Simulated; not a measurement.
## Molecular dynamics of Ti$_{8}$Re$_{5}$

Input file:

```yaml
crystal:
  lattice:
    - [-2.186416, 3.786984, 2.837052]
    - [4.372833, 0.0, 2.837052]
    - [4.372833, 7.573968, 0.0]
  atoms:
    - { symbol: Ti, position: [0.14895523, 0.45873307, 0.06601372] }
    - { symbol: Ti, position: [0.18650091, 0.82443056, 0.16703547] }
    - { symbol: Re, position: [-0.01763187, 0.07093347, -0.03709277] }
    - { symbol: Ti, position: [0.19481543, 0.5503696, 0.56345287] }
    - { symbol: Ti, position: [0.33466644, 1.02439011, 0.66764136] }
    - { symbol: Re, position: [0.03639853, 0.03734587, 0.49861391] }
    - { symbol: Ti, position: [0.71264579, -0.01432149, 0.3658008] }
    - { symbol: Ti, position: [0.7950593, 0.45113712, 0.46598572] }
    - { symbol: Re, position: [0.56010802, 0.56997587, 0.24850541] }
    - { symbol: Ti, position: [0.66074355, 0.05424416, 0.82811744] }
    - { symbol: Ti, position: [0.85522816, 0.60123648, 0.87081722] }
    - { symbol: Re, position: [0.49928253, 0.53363792, 0.74353565] }
    - { symbol: Re, position: [0.47702229, 0.17017916, 0.1701451] }
basis:
  ecutwfc: 420.0
kpoints:
  mp_grid: { grid: [3, 3, 2] }
hamiltonian:
  xc: pbe
scf:
  occupations: { method: fermi_dirac, width: 0.15 }
  lower_state_search: "off"
md:
  timestep: 3
  n_steps: 180
  ensemble: nvt_nose_hoover
  temperature: 900.0
  initial_velocities: maxwell_boltzmann
  seed: 365935
  nose_hoover: { tau: 200.0, chain_length: 3 }
```

Run as:

```bash
$ dft run input.yaml --threads 2 --pin off --max-ram 5120MiB --backend cpu --events-out ev --progress --plain --runs-dir out
```

It starts from a partly relaxed structure (largest force component 0.07 eV/Å).

Output, in part (step lines):

```
md step     0: t =     0.00 fs  T =   900.0 K  F+E_penalty+E_count = -74336.15946367 eV  E_kin = 1.396008 eV  conserved = -74334.76345568 eV  (8 SCF iters)
md step     1: t =     3.00 fs  T =   884.6 K  F+E_penalty+E_count = -74336.13520874 eV  E_kin = 1.372076 eV  conserved = -74334.76313364 eV  (7 SCF iters)
md step     2: t =     6.00 fs  T =   839.2 K  F+E_penalty+E_count = -74336.06418532 eV  E_kin = 1.301693 eV  conserved = -74334.76250796 eV  (7 SCF iters)
md step     3: t =     9.00 fs  T =   769.9 K  F+E_penalty+E_count = -74335.95583399 eV  E_kin = 1.194232 eV  conserved = -74334.76166982 eV  (7 SCF iters)
md step     4: t =    12.00 fs  T =   685.0 K  F+E_penalty+E_count = -74335.82307438 eV  E_kin = 1.062537 eV  conserved = -74334.76072627 eV  (7 SCF iters)
md step     5: t =    15.00 fs  T =   593.9 K  F+E_penalty+E_count = -74335.68060267 eV  E_kin = 0.921215 eV  conserved = -74334.75978877 eV  (5 SCF iters)
md step     6: t =    18.00 fs  T =   506.0 K  F+E_penalty+E_count = -74335.54311360 eV  E_kin = 0.784866 eV  conserved = -74334.75896123 eV  (3 SCF iters)
md step     7: t =    21.00 fs  T =   429.7 K  F+E_penalty+E_count = -74335.42364626 eV  E_kin = 0.666440 eV  conserved = -74334.75832733 eV  (3 SCF iters)
[... lines left out ...]
md step   178: t =   534.00 fs  T =   670.7 K  F+E_penalty+E_count = -74334.71522360 eV  E_kin = 1.040355 eV  conserved = -74334.75648743 eV  (3 SCF iters)
md step   179: t =   537.00 fs  T =   633.1 K  F+E_penalty+E_count = -74334.65344573 eV  E_kin = 0.981993 eV  conserved = -74334.75649599 eV  (4 SCF iters)
md step   180: t =   540.00 fs  T =   615.7 K  F+E_penalty+E_count = -74334.62340710 eV  E_kin = 0.955092 eV  conserved = -74334.75675631 eV  (7 SCF iters)
```

The steps, from the saved trajectory:

```
time (fs)  T (K)  potential energy less start (eV)  conserved less start (meV/atom)
        0    900                             0.000                             0.00
       18    506                             0.616                             0.35
       36    356                             0.853                             0.35
       54    553                             0.558                             0.14
       72    358                             0.881                             0.32
       90    379                             0.864                             0.30
      108    568                             0.604                             0.18
      126    468                             0.802                             0.35
      144    577                             0.679                             0.25
      162    596                             0.709                             0.26
      180    472                             0.956                             0.38
      198    633                             0.759                             0.34
      216    859                             0.482                             0.23
      234    739                             0.740                             0.42
      252    845                             0.630                             0.37
      270   1029                             0.402                             0.23
      288    795                             0.810                             0.38
      306    654                             1.059                             0.40
      324    743                             0.947                             0.31
      342    656                             1.111                             0.32
      360    521                             1.344                             0.47
      378    788                             0.957                             0.31
      396    920                             0.791                             0.29
      414    762                             1.071                             0.41
      432    742                             1.132                             0.41
      450    874                             0.961                             0.32
      468    799                             1.114                             0.40
      486    835                             1.091                             0.49
      504   1204                             0.558                             0.22
      522    982                             0.943                             0.35
      540    616                             1.536                             0.52
```

All steps were run. The conserved energy stayed within 0.54 meV per atom of its start (net change 0.52 meV per atom), so the integration is sound. The mean temperature of the second half is 10 % below the set value. A run of 0.54 ps of so small a system gives no equilibrium averages. Limits of this set-up: coarse k mesh, a small cell, in which the defect meets its images, a typed lattice constant that wasn't relaxed here.

Mean squared displacements from the first frame to the last, about the centre of mass: Ti 0.39 Å², Re 0.35 Å².

Last frame:

```xyz
13
Lattice="-2.1864 3.7870 2.8371 4.3728 0.0000 2.8371 4.3728 7.5740 0.0000" Properties=species:S:1:pos:R:3
Ti 2.258 1.526 1.680
Ti 4.550 2.606 3.165
Re -0.007 0.139 -0.031
Ti 4.350 5.064 1.587
Ti 6.670 6.326 4.269
Re 2.438 3.874 -0.126
Ti 0.326 5.209 1.739
Ti 2.449 6.266 3.595
Re 2.514 3.819 3.025
Ti 2.259 8.907 1.402
Ti 4.422 10.264 4.858
Re 4.535 7.512 2.804
Re -0.005 2.540 2.647
```

The run took 22 min on 2 threads of Arm Neoverse V1, with other jobs on the host, peak memory 0.67 GiB.
